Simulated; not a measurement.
# HfO2: Ga on a Hf site, part 2 of 4

What does Ga on a Hf site do to the electrons of HfO2? The defect is relaxed in a supercell and its densities are compared with the perfect crystal's.

DFT PBE, scalar-relativistic, plane waves, PAW.

### Step 3. Relaxing the defect cell

Atoms within 3.2 Å of the site are nudged at random by about 0.03 Å and given small starting moments, so that symmetry and spin can break.

input.yaml, as its differences from that of step 2:

```diff
@@ -6,3 +6,3 @@
   atoms:
-    - { symbol: Hf, position: [0.0, 0.0, 0.0] }
+    - { symbol: Ga, position: [-0.0074432389, -0.0015958256, 0.0011618739], spin: 0.5 }
     - { symbol: Hf, position: [0.25, 0.25, 0.75] }
@@ -24,3 +24,3 @@
     - { symbol: O, position: [0.923739, 0.728783, 0.576261] }
-    - { symbol: O, position: [0.173739, 0.978783, 0.826261] }
+    - { symbol: O, position: [0.1773154141, 0.9806574467, 0.8217799859], spin: 0.5 }
     - { symbol: O, position: [0.173739, 0.978783, 0.326261] }
@@ -29,4 +29,4 @@
     - { symbol: O, position: [0.673739, 0.478783, 0.326261] }
-    - { symbol: O, position: [0.923739, 0.728783, 0.076261] }
-    - { symbol: O, position: [0.771216, 0.076261, 0.923739] }
+    - { symbol: O, position: [0.9200817591, 0.7293928051, 0.0787785387], spin: 0.5 }
+    - { symbol: O, position: [0.7781086712, 0.0794521629, 0.9252763186], spin: 0.5 }
     - { symbol: O, position: [0.021216, 0.326261, 0.673739] }
@@ -42,3 +42,3 @@
     - { symbol: O, position: [0.978784, 0.673739, 0.326261] }
-    - { symbol: O, position: [0.228784, 0.923739, 0.076261] }
+    - { symbol: O, position: [0.2325098366, 0.9244696718, 0.074137951], spin: 0.5 }
     - { symbol: O, position: [0.228784, 0.923739, 0.576261] }
@@ -52,4 +52,6 @@
     - { symbol: O, position: [0.576261, 0.771217, 0.423739] }
-    - { symbol: O, position: [0.826261, 0.021217, 0.173739] }
-    - { symbol: O, position: [0.076261, 0.271217, 0.923739] }
+    - { symbol: O, position: [0.8221064829, 0.0266992545, 0.1723629718], spin: 0.5 }
+    - { symbol: O, position: [0.0817054422, 0.2709346924, 0.9187112496], spin: 0.5 }
+magnetization:
+  spin_polarized: true
 basis:
@@ -67,5 +69,10 @@
   stress: false
-  eigenvalues: true
+  eigenvalues: false
   bader: false
-  write_density: true
+  write_density: false
   volumetric_format: npy
+  populations: true
+relax:
+  adjacent_minimum: "off"
+  max_steps: 30
+  f_tol: 0.05
```

Launch:

```
$ dft run input.yaml --threads 4 --pin off --max-ram 10240MiB --backend cpu --events-out ev --progress --plain --runs-dir out
```

What it wrote:

```text
settings of this run that can trade accuracy for cost: output.eigenvalues: false. Do not mix this run's numbers with those of runs without the same settings; the input reference describes each key
Warning: RAYON_NUM_THREADS=4 ignored (pool sized by the plan → 4); use --threads N
Engine: dft, x86_64-unknown-linux-gnu
Pseudopotentials: kind: paw
Pseudopotential: Ga, paw, valence charge 13, recommended cutoff 420 eV (normal), Ga.paw
Pseudopotential: Hf, paw, valence charge 26, recommended cutoff 420 eV (normal), Hf.paw
Pseudopotential: O, paw, valence charge 6, recommended cutoff 420 eV (normal), O.paw
Functional definition: PBE
  parameter kappa = 0.804
  parameter beta = 0.06672455060314922
  exchange = pbe_x(kappa = kappa, mu = beta*pi^2/3)
  correlation = pbe_c(beta = beta)
Crystal: 48 atoms, lattice volume = 594.158 Å³
Basis set: ecut = 420 eV, 11539 PW (Γ), exchange–correlation on 108×108×160 points (8 copies of the dense FFT grid, shifted against one another)
Bands: 360, of which v1, the nominal top of the filled ones, is band 298 counted from 1 (297 counted from 0)
Symmetry: 1 space group operations
Space group: P1 (ITA 1), of the structure as read, at distance tolerance 8.4e-5 Å
Magnetic group: BNS 1.1 (UNI 1), of the structure as read, at distance tolerance 8.4e-5 Å
k-points: 4
Non-local potential: Ga, projectors of the file, l = 0: 2, l = 1: 2, l = 2: 3, l = 3: 1
Non-local potential: Hf, projectors of the file, l = 0: 3, l = 1: 2, l = 2: 2, l = 3: 3
Non-local potential: O, projectors of the file, l = 0: 2, l = 1: 2, l = 2: 1
PAW form: soft (Blöchl's): semilocal exchange-correlation on the pseudo side does not see the compensation charge
PAW one-centre angular grid: Ga, 590 points (default); XC on 64 Gauss nodes
PAW one-centre angular grid: Hf, 590 points (default); XC on 64 Gauss nodes
PAW one-centre angular grid: O, 110 points (default); XC on 64 Gauss nodes
Initial density: superposition of atomic densities (chi_scale 0.1, normalization cell, long waves kept (reshape's long-wave potential 0.50 eV rms))
Starting moments: Σ|m| = 3.5 μB on 7 of 48 sites
Initial wavefunctions: pseudopotential atomic-orbital guess
Functional: x = pbe(κ = 0.804, μ = 0.2195149727645171), c = pbe(β = 0.06672455060314922)
SCF iter   1: F=—  HF=-257851.799591 eV  |F-HF|=—  |Δ(HF+E_count)|=         —  Δρ=5.05e-2 (↑5.05e-2 ↓4.47e-2)  dr2=7.69e1  dr2_m=3.76e-1  M=1.000 μB ∫|m|=1.850 μB  β_m=0.30  ethr=3.10e-3  ⟨swp⟩=5.0  Hψ=8514  notcnv=0  defer=132
Mixer restart at iter 1: flushing history
preconditioner: auto → Kerker (q_TF=auto, 2.729 Å⁻¹)  [metal: Δε(μ)=0.019 eV  Ē_g=18.636 eV  σ=0.050 eV  W_gap=0.21  n_scr=206 (ndim 8)  ℏωp=36.2 eV  f_vac=0.005  D(μ)=13.41/eV (n_scr^D=80)]
spin=Collinear: Kerker preconditioning applied to the charge; magnetization (m = ρ↑ − ρ↓) channel mixes plain (no charge-response kernel on spin).
SCF iter   2: F=—  HF=-257841.068767 eV  |F-HF|=—  |Δ(HF+E_count)|=    1.07e1  Δρ=3.26e-2 (↑3.26e-2 ↓3.02e-2)  dr2=3.88e1  dr2_m=2.51e-1  M=1.000 μB ∫|m|=1.560 μB  β_m=0.53  ethr=3.10e-3  ⟨swp⟩=3.0  Hψ=5568  notcnv=0  defer=447
SCF iter   3: F=—  HF=-257839.108794 eV  |F-HF|=—  |Δ(HF+E_count)|=    1.96e0  Δρ=1.35e-2 (↑1.24e-2 ↓1.35e-2)  dr2=8.78e0  dr2_m=3.95e-2  M=1.000 μB ∫|m|=1.256 μB  β_m=0.58  ethr=3.10e-3  ⟨swp⟩=3.2  Hψ=5761  notcnv=0  defer=438
SCF iter   4: F=—  HF=-257839.298180 eV  |F-HF|=—  |Δ(HF+E_count)|=   1.89e-1  Δρ=7.27e-3 (↑5.91e-3 ↓7.27e-3)  dr2=2.04e0  dr2_m=4.09e-2  M=0.564 μB ∫|m|=0.791 μB  β_m=0.65  ethr=1.48e-3  ⟨swp⟩=2.6  Hψ=5839  notcnv=0  defer=438
SCF iter   5: F=—  HF=-257839.208673 eV  |F-HF|=—  |Δ(HF+E_count)|=   8.95e-2  Δρ=3.64e-3 (↑3.22e-3 ↓3.64e-3)  dr2=8.06e-1  dr2_m=1.06e-2  M=0.500 μB ∫|m|=0.644 μB  β_m=0.82  ethr=3.42e-4  ⟨swp⟩=2.0  Hψ=4427  notcnv=0  defer=438
SCF iter   6: F=—  HF=-257839.230674 eV  |F-HF|=—  |Δ(HF+E_count)|=   2.20e-2  Δρ=1.68e-3 (↑1.52e-3 ↓1.68e-3)  dr2=3.38e-1  dr2_m=6.52e-4  M=0.448 μB ∫|m|=0.517 μB  β_m=0.85  ethr=1.36e-4  ⟨swp⟩=2.2  Hψ=4480  notcnv=0  defer=440
SCF iter   7: F=—  HF=-257839.212460 eV  |F-HF|=—  |Δ(HF+E_count)|=         —  Δρ=1.25e-3 (↑1.00e-3 ↓1.25e-3)  dr2=1.94e-1  dr2_m=4.82e-4  M=0.472 μB ∫|m|=0.545 μB  β_m=0.85  ethr=5.69e-5  ⟨swp⟩=1.9  Hψ=3298  notcnv=0  defer=442
preconditioner: auto → Resta (q_TF=auto, 2.729 Å⁻¹)  ε∞=5.1  [insulator: Δε(μ)=0.087 eV  Ē_g=17.892 eV  σ=0.050 eV  W_gap=0.78  n_scr=206 (ndim 8)  ℏωp=36.2 eV  f_vac=0.088  D(μ)=4.39/eV (n_scr^D=12)  ε∞_Penn≈5.1]
spin=Collinear: Resta preconditioning applied to the charge; magnetization (m = ρ↑ − ρ↓) channel mixes plain (no charge-response kernel on spin).
SCF iter   8: F=—  HF=-257839.181046 eV  |F-HF|=—  |Δ(HF+E_count)|=   3.14e-2  Δρ=1.01e-3 (↑7.47e-4 ↓1.01e-3)  dr2=1.32e-2  dr2_m=4.60e-4  M=0.451 μB ∫|m|=0.527 μB  β_m=0.90  ethr=3.25e-5  ⟨swp⟩=2.2  Hψ=4639  notcnv=0  defer=441
SCF iter   9: F=—  HF=-257839.183158 eV  |F-HF|=—  |Δ(HF+E_count)|=   2.11e-3  Δρ=6.08e-4 (↑5.84e-4 ↓6.08e-4)  dr2=8.43e-3  dr2_m=7.23e-5  M=0.447 μB ∫|m|=0.524 μB  β_m=0.79  ethr=2.22e-6  ⟨swp⟩=2.2  Hψ=5060  notcnv=0  defer=440
SCF iter  10: F=—  HF=-257839.182129 eV  |F-HF|=—  |Δ(HF+E_count)|=   1.03e-3  Δρ=3.31e-4 (↑2.24e-4 ↓3.31e-4)  dr2=1.65e-3  dr2_m=7.78e-5  M=0.435 μB ∫|m|=0.512 μB  β_m=0.78  ethr=1.42e-6  ⟨swp⟩=2.0  Hψ=4768  notcnv=0  defer=440
SCF iter  11: F=—  HF=-257839.182236 eV  |F-HF|=—  |Δ(HF+E_count)|=   1.06e-4  Δρ=9.39e-5 (↑7.47e-5 ↓9.39e-5)  dr2=1.45e-4  dr2_m=9.58e-6  M=0.431 μB ∫|m|=0.507 μB  β_m=0.83  ethr=2.78e-7  ⟨swp⟩=2.0  Hψ=4702  notcnv=0  defer=440
SCF iter  12: F=—  HF=-257839.182282 eV  |F-HF|=—  |Δ(HF+E_count)|=   4.65e-5  Δρ=5.32e-5 (↑5.32e-5 ↓4.76e-5)  dr2=4.92e-5  dr2_m=1.75e-6  M=0.429 μB ∫|m|=0.504 μB  β_m=0.71  ethr=2.43e-8  ⟨swp⟩=2.0  Hψ=5261  notcnv=0  defer=440
SCF iter  13: F=-257839.182274 eV  HF=-257839.182274 eV  |F-HF|=1.14e-7  |Δ(HF+E_count)|=   7.87e-6  Δρ=1.50e-5 (↑1.31e-5 ↓1.50e-5)  dr2=4.11e-6  dr2_m=1.57e-7  M=0.429 μB ∫|m|=0.503 μB  ethr=8.27e-9  ⟨swp⟩=2.0  Hψ=8799  notcnv=0
SCF 1 converged in 13 iterations: F = -257839.182274 eV  dr2 = 4.11e-6
relax step   1: F+E_penalty+E_count = -257839.18227436 eV  Δ(F+E_penalty+E_count) = +0.000e0 eV  max|allowed force component| = 1.193e0 eV/Å  Δτ_max = 0.0000 Å  (13 SCF iters, dr2 threshold 6.25e-5 eV, accepted)
[... 20 lines left out ...]
relax step   2: F+E_penalty+E_count = -257839.47152480 eV  Δ(F+E_penalty+E_count) = -2.893e-1 eV  max|allowed force component| = 3.859e-1 eV/Å  Δτ_max = 0.1003 Å  (9 SCF iters, dr2 threshold 8.89e-5 eV, accepted)
[... 13 lines left out ...]
relax step   3: F+E_penalty+E_count = -257839.53539984 eV  Δ(F+E_penalty+E_count) = -6.388e-2 eV  max|allowed force component| = 6.290e-2 eV/Å  Δτ_max = 0.0636 Å  (9 SCF iters, dr2 threshold 9.31e-6 eV, accepted)
[... 14 lines left out ...]
relax step   4: F+E_penalty+E_count = -257839.53780082 eV  Δ(F+E_penalty+E_count) = -2.401e-3 eV  max|allowed force component| = 7.397e-3 eV/Å  Δτ_max = 0.0139 Å  (10 SCF iters, accepted)
SCF converged after 10 iterations
Magnetization: 0.3095 μB (297.6547 up, 297.3453 down)
Absolute magnetization: 0.3631 μB (∫|ρ↑−ρ↓|, with the PAW one-centre terms)
Spin contamination: 0.0015 ħ² per cell (⟨S²⟩ above its minimum at these occupations)
Per-site moments (μB) at R_I (Å): [(-0.0006513066078403033, 0.8307373435450913), (-0.0006505060870221777, 0.8546201585439005), (-0.0001908467790297331, 0.8539645804349935), (-8.90893419627696e-5, 0.8623039925029576), (-0.0006523086274225175, 0.8546797243975467), (-0.00026174015209194575, 0.8537325545953606), (-0.000355500068883214, 0.8542854935095067), (-0.0002624508642712831, 0.8537915993707509), (-0.0004528973077532017, 0.8536152039991572), (-0.00023554931453103361, 0.8553630391338467), (-0.0006117129253522169, 0.8473574469986449), (-0.00045441073740012326, 0.853642325712448), (-0.0006330067627140826, 0.8564093963878072), (-0.00018639257562896768, 0.8563562432845997), (-0.0006127043434775469, 0.8474001303737402), (-0.0009455322932376608, 0.8581267095388081), (0.001973829561468359, 0.8555144080793446), (0.004874394261226512, 0.8553630391338467), (0.027202579761424612, 0.8387193140269968), (0.006883918201206084, 0.8568433373562231), (0.005178151647364645, 0.8565238247809125), (0.0022598006424886154, 0.856389287528339), (0.0014999697773108514, 0.863380390401783), (0.0277789691898894, 0.8372620429464811), (0.0300174938961234, 0.8307373435450913), (0.00807907528112082, 0.8536152039991572), (0.0055281566053337, 0.8539645804349935), (0.0007297912562932819, 0.8601990043761165), (0.004809062108563857, 0.8546797243975467), (0.0023135566904196724, 0.8537325545953606), (0.007047647880676295, 0.8542854935095067), (0.0111535667317897, 0.854591957425585), (0.004795692306273317, 0.8546201585439005), (0.0007279267061606528, 0.8602372979818814), (0.011140078568039754, 0.8546195736926593), (0.008097870764766266, 0.853642325712448), (0.03008757881254041, 0.83083752916459), (0.007036872872451848, 0.854304214995839), (0.0023205794594832463, 0.8537915993707509), (0.005527524673454473, 0.8539963361020574), (0.006867240781734844, 0.8568324996341861), (0.0048735132718852004, 0.8553973914526392), (0.0015002212192055586, 0.863360832486443), (0.0019832618549594162, 0.8555460427892169), (0.005174146633937615, 0.8565273832924746), (0.0022616451052531457, 0.8563562432845997), (0.027260523338923707, 0.8388055891202533), (0.027733921777306582, 0.8373174091214347)]
Free energy (F): -257839.537801 eV
Harris-Foulkes:  -257839.537801 eV  (|F-HF|=2.48e-8)
Internal energy: -257839.525857 eV  (E = F + TS)
E sigma→0 (E₀):  -257839.531829 eV
Entropy (-TS):   -0.011944 eV (-0.249 meV/atom)
Fermi energy:    11.949778 eV
--- Per-component energies (eV) ---
  E_band       = -961.560183
  E_kinetic    = 12047.117763
  E_local      = -100563.453876  (includes V_loc(G=0)·N_el)
  E_nonlocal   = -16666.378597
  E_hartree    = 45750.688414
  E_xc         = -6927.063567
  E_vxc        = -7058.649131  (∫ρ·V_xc dr)
  E_paw        = -110978.534777  (= ΣΔE_a)
  E_vpaw       = 19778.350288  (= ΣTr[D̂ρ^β])
  E_aug_tail   = 0.079917  (compensation charges beyond the density's cutoff)
  E_ewald      = -80501.981134
  E_smearing   = -0.011944  (= −TS)
  E_closure    = -0.000000  (closes the sum)
  Σ components = -257839.537801   (vs F -257839.537801, Δ=0.00e0)
--- Forces (eV/Å), atoms counted from 1 ---
  atom   1  Ga    -0.00128883    -0.00029596    -0.00035640
  atom   2  Hf     0.00479340    -0.00092981    -0.00197696
  atom   3  Hf    -0.00054563    -0.00004749    -0.00108134
  atom   4  Hf     0.00108291     0.00039998     0.00067507
  atom   5  Hf    -0.00410893     0.00073374     0.00186132
  atom   6  Hf     0.00114899    -0.00435177     0.00133139
  atom   7  Hf     0.00058239    -0.00040364     0.00095600
  atom   8  Hf    -0.00176265     0.00335740    -0.00127009
  atom   9  Hf    -0.00135501     0.00210921     0.00597810
  atom  10  Hf     0.00039477    -0.00028942     0.00093020
  atom  11  Hf     0.00121373     0.00086169     0.00714942
  atom  12  Hf     0.00131724    -0.00226392    -0.00713984
  atom  13  Hf    -0.00021680     0.00016068    -0.00041557
  atom  14  Hf    -0.00023254     0.00045891     0.00077393
  atom  15  Hf    -0.00088666    -0.00148497    -0.00739765
  atom  16  Hf    -0.00096139     0.00035205    -0.00092613
  atom  17  O      0.00167222     0.00405127    -0.00184899
  atom  18  O     -0.00380910     0.00094467     0.00136726
  atom  19  O     -0.00298710     0.00335669     0.00311556
  atom  20  O     -0.00189781    -0.00017294     0.00254041
  atom  21  O     -0.00008613    -0.00211823    -0.00088368
  atom  22  O     -0.00004421    -0.00143847    -0.00621378
  atom  23  O     -0.00322008     0.00050208    -0.00448888
  atom  24  O     -0.00353823     0.00538115     0.00369045
  atom  25  O     -0.00216062     0.00218097    -0.00247823
  atom  26  O      0.00141204    -0.00135476     0.00115308
  atom  27  O      0.00242546     0.00328201     0.00169249
  atom  28  O      0.00077001    -0.00187084     0.00419607
  atom  29  O     -0.00008466     0.00652336    -0.00083040
  atom  30  O     -0.00030991    -0.00067976    -0.00106897
  atom  31  O      0.00042819    -0.00090483     0.00229273
  atom  32  O      0.00233017     0.00346489     0.00030832
  atom  33  O     -0.00035668    -0.00709222     0.00140303
  atom  34  O     -0.00084464     0.00193557    -0.00392641
  atom  35  O     -0.00239737    -0.00385736    -0.00092446
  atom  36  O     -0.00032025     0.00256591    -0.00073408
  atom  37  O      0.00251642    -0.00187268     0.00251414
  atom  38  O     -0.00026101     0.00078772    -0.00208655
  atom  39  O      0.00043735     0.00095289     0.00105432
  atom  40  O     -0.00242184    -0.00344188    -0.00180163
  atom  41  O      0.00188253    -0.00000923    -0.00219875
  atom  42  O      0.00429684    -0.00053424    -0.00063838
  atom  43  O      0.00313308    -0.00084224     0.00453831
  atom  44  O     -0.00145795    -0.00354367     0.00161428
  atom  45  O      0.00011256     0.00231761     0.00047287
  atom  46  O     -0.00050746     0.00159559     0.00552823
  atom  47  O      0.00275917    -0.00322232    -0.00253179
  atom  48  O      0.00333939    -0.00523121    -0.00394604
  max |Σ_I F_I| component: 2.80e-5 eV/Å
--- Relaxed structure (4 steps of the walk, 4 accepted, 0 SCFs on fresh bases) ---
  F+E_penalty+E_count = -257839.53780082 eV   max|allowed force component| = 7.397e-3 eV/Å
  atoms:
    - { symbol: Ga, position: [8.873938315308126e-5, 0.0001907117738995177, -0.00017144100176881533] }
    - { symbol: Hf, position: [0.24864538304036243, 0.24799994952094007, 0.7558843075584366] }
    - { symbol: Hf, position: [0.5000793657441768, 0.5002138616502358, -0.00017125420488126042] }
    - { symbol: Hf, position: [0.5001102887437672, 0.5002009940701033, 0.49984833873079065] }
    - { symbol: Hf, position: [0.7515753718510577, 0.7523985164105297, 0.2437937001582115] }
    - { symbol: Hf, position: [0.7494401718242969, 0.7499046317477194, 0.7497731983444322] }
    - { symbol: Hf, position: [7.155387525617507e-5, 0.00022361949599361552, 0.49984418015266685] }
    - { symbol: Hf, position: [0.25070098834737986, 0.2505409745859105, 0.2498984141923588] }
    - { symbol: Hf, position: [0.7577041124258227, 0.24617045208554533, 0.7538797951241607] }
    - { symbol: Hf, position: [0.00011156968499860531, 0.5002101583793115, 0.49985306131480967] }
    - { symbol: Hf, position: [0.24784717889570285, 0.7531989166395683, 0.7520020023223981] }
    - { symbol: Hf, position: [0.242497919319214, 0.7542547130619763, 0.2458053257117614] }
    - { symbol: Hf, position: [0.5000939992998947, 0.00020777584559394935, -0.00015781240979421962] }
    - { symbol: Hf, position: [0.5000830470433525, 0.00020363954288439567, 0.49982953583394957] }
    - { symbol: Hf, position: [0.752314260175491, 0.24723335482859682, 0.247660930234827] }
    - { symbol: Hf, position: [8.231013663048681e-5, 0.500201452487964, -0.00018346175535531584] }
    - { symbol: O, position: [0.675303727411968, 0.4779502130862594, 0.8266071336312609] }
    - { symbol: O, position: [0.9229410930319119, 0.7290937996731316, 0.5755783649909514] }
    - { symbol: O, position: [0.16923336128131075, 0.9763680106027411, 0.8305367993872286] }
    - { symbol: O, position: [0.1727655106964612, 0.9795091876612838, 0.32552148476592124] }
    - { symbol: O, position: [0.42489124661529076, 0.22850372415243264, 0.07656816707743502] }
    - { symbol: O, position: [0.42235812020697583, 0.22758731093989273, 0.5774126714225922] }
    - { symbol: O, position: [0.6747795106473666, 0.47874586486143905, 0.32509157215554185] }
    - { symbol: O, position: [0.9295661184823669, 0.7340509034034903, 0.071442241643707] }
    - { symbol: O, position: [0.7768308384231731, 0.07194277421175016, 0.927260106300968] }
    - { symbol: O, position: [0.025187158369153223, 0.32674499765666853, 0.673509381162018] }
    - { symbol: O, position: [0.2731720393818922, 0.571863386111338, 0.9226718901596811] }
    - { symbol: O, position: [0.2710165391394474, 0.5786764936681073, 0.42184891898286564] }
    - { symbol: O, position: [0.5175262485634169, 0.8258135727528482, 0.17364185310115493] }
    - { symbol: O, position: [0.5210896870533586, 0.8266380718521698, 0.6740937853866378] }
    - { symbol: O, position: [0.7721764589324798, 0.07651979794522544, 0.42351103047772154] }
    - { symbol: O, position: [0.021595051813957145, 0.3294935616575096, 0.17468960370155384] }
    - { symbol: O, position: [0.4826653759613372, 0.17460899871003796, 0.8260447382518317] }
    - { symbol: O, position: [0.7291908478009829, 0.4217450395235995, 0.5778412684084622] }
    - { symbol: O, position: [0.9785705851375545, 0.6709575149372803, 0.8249672634369153] }
    - { symbol: O, position: [0.9750225977570716, 0.6736371035888441, 0.3261857879314901] }
    - { symbol: O, position: [0.22335745647621602, 0.9284635060654777, 0.07242180083536026] }
    - { symbol: O, position: [0.2279886425961186, 0.9239105799209927, 0.5761620327012853] }
    - { symbol: O, position: [0.4790823066187009, 0.17377015482204317, 0.3255678503943138] }
    - { symbol: O, position: [0.7269960509684439, 0.42854915610663524, 0.07698779521773697] }
    - { symbol: O, position: [0.8273794843775354, 0.020925698953596833, 0.6741596681144653] }
    - { symbol: O, position: [0.07724939134430228, 0.2713265822948606, 0.4241152492759094] }
    - { symbol: O, position: [0.3253991592279274, 0.5216630879595404, 0.6745874512307225] }
    - { symbol: O, position: [0.3248974809937597, 0.5224745443798396, 0.17306667709134857] }
    - { symbol: O, position: [0.5752737154831834, 0.7719220431947248, 0.9231049011984271] }
    - { symbol: O, position: [0.5778496199219781, 0.7728223957010173, 0.4222558697807429] }
    - { symbol: O, position: [0.830961874131946, 0.024031140169191972, 0.16914375099650378] }
    - { symbol: O, position: [0.07062080856185649, 0.26634726910925943, 0.9282229599802455] }
--- Löwdin populations: 48 sites ---
  site symbol       q [e]    m [muB]
     0     Ga     12.0496    -0.0034
     1     Hf     24.5129    -0.0028
     2     Hf     24.5461    -0.0012
     3     Hf     24.5358    -0.0005
     4     Hf     24.5128    -0.0028
     5     Hf     24.5471    -0.0013
     6     Hf     24.5491    -0.0014
     7     Hf     24.5470    -0.0013
     8     Hf     24.5406    -0.0021
     9     Hf     24.5452    -0.0010
    10     Hf     24.5429    -0.0027
    11     Hf     24.5406    -0.0021
    12     Hf     24.5405    -0.0030
    13     Hf     24.5475    -0.0009
    14     Hf     24.5429    -0.0027
    15     Hf     24.5397    -0.0041
    16      O      6.6683     0.0023
    17      O      6.6693     0.0055
    18      O      6.6599     0.0322
    19      O      6.6680     0.0081
    20      O      6.6666     0.0061
    21      O      6.6841     0.0026
    22      O      6.6846     0.0015
    23      O      6.6602     0.0326
    24      O      6.6449     0.0352
    25      O      6.6639     0.0095
    26      O      6.6616     0.0066
    27      O      6.6842     0.0008
    28      O      6.6670     0.0056
    29      O      6.6722     0.0026
    30      O      6.6696     0.0081
    31      O      6.6585     0.0130
    32      O      6.6670     0.0055
    33      O      6.6842     0.0008
    34      O      6.6585     0.0130
    35      O      6.6640     0.0095
    36      O      6.6449     0.0353
    37      O      6.6696     0.0081
    38      O      6.6721     0.0026
    39      O      6.6616     0.0066
    40      O      6.6680     0.0080
    41      O      6.6693     0.0055
    42      O      6.6846     0.0015
    43      O      6.6683     0.0023
    44      O      6.6666     0.0061
    45      O      6.6841     0.0026
    46      O      6.6599     0.0323
    47      O      6.6602     0.0325
  spilling = 0.002511 (of n_electrons = 595.000000)
settings of this run that can trade accuracy for cost: output.eigenvalues: false. Do not mix this run's numbers with those of runs without the same settings; the input reference describes each key
```

It took 2.3 min on 4 threads of Intel Xeon 6975P-C (Granite Rapids), shared host; peak memory 4.2 GiB.

```csv
step,energy from step 1 (eV),largest force component (eV/Å)
1,0.000,1.193
2,-0.289,0.386
3,-0.353,0.063
4,-0.356,0.007
```

[end of part 2 of 4]
